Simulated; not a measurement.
# Ca⁺ in [Ar] 4s1: an all-electron calculation

Wanted: eigenvalues, radial structure and energy terms of the calcium ion Ca+.

The numbers are computed with a radial shooting solver on a logarithmic mesh, Libxc functionals (scalar-relativistic Kohn-Sham, RPBE, spin-unpolarised, spherical densities, point nucleus), except any that are marked as measured or tabulated.

## 1. What is computed

- element: calcium (Z = 20)
- charge: +1
- electrons: 19
- configuration: [Ar] 4s1

Outer shells as boxes (Hund's rule):

Ca⁺
```
[Ar] core
4s [↑ ]
```

## 2. Self-consistent calculation

The run's settings:

```text
Z 20
configuration [Ar] 4s1 3d0 4p0
relativity scalar-relativistic
functional rpbe,pbe
spin unpolarised
nucleus point
c 137.035999084
```

Command:

```console
$ python run_ks.py task.json out
```

The same process makes all the runs of this session.

**Question.** What will this run give?

**Answer**, as computed:

```
                        quantity                value
                    total energy   -680.26281 hartree
exchange-correlation share of it               5.29 %
                            −T/E               1.0068
          highest occupied level        4s, -8.851 eV
    most extended occupied level  4s, <r> = 3.64 bohr
 radius at density 0.001 e/bohr³            4.30 bohr
    maxima of the radial density                    3
         ionisation energy, NIST     11.872 (exp.) eV
```

**Reading.** 4 principal shells are occupied and 3 maxima appear in the radial density; where shells overlap, one shows as a shoulder or not at all. Relativity lifts −T/E to 1.007. The top level binds by 8.851 eV, 75 % of the NIST ionisation energy of 11.872 eV; the potential of a semilocal functional falls off too fast, so its top eigenvalue is too shallow. Spin polarisation and multiplet splitting are left out.

**Sources of the measured values.**

NIST reports: ionisation energy of Ca⁺ 11.8717 eV.

Run time: the run behind this took 0.11 s of wall time on one thread of Arm Neoverse N1. The host was shared with other jobs.
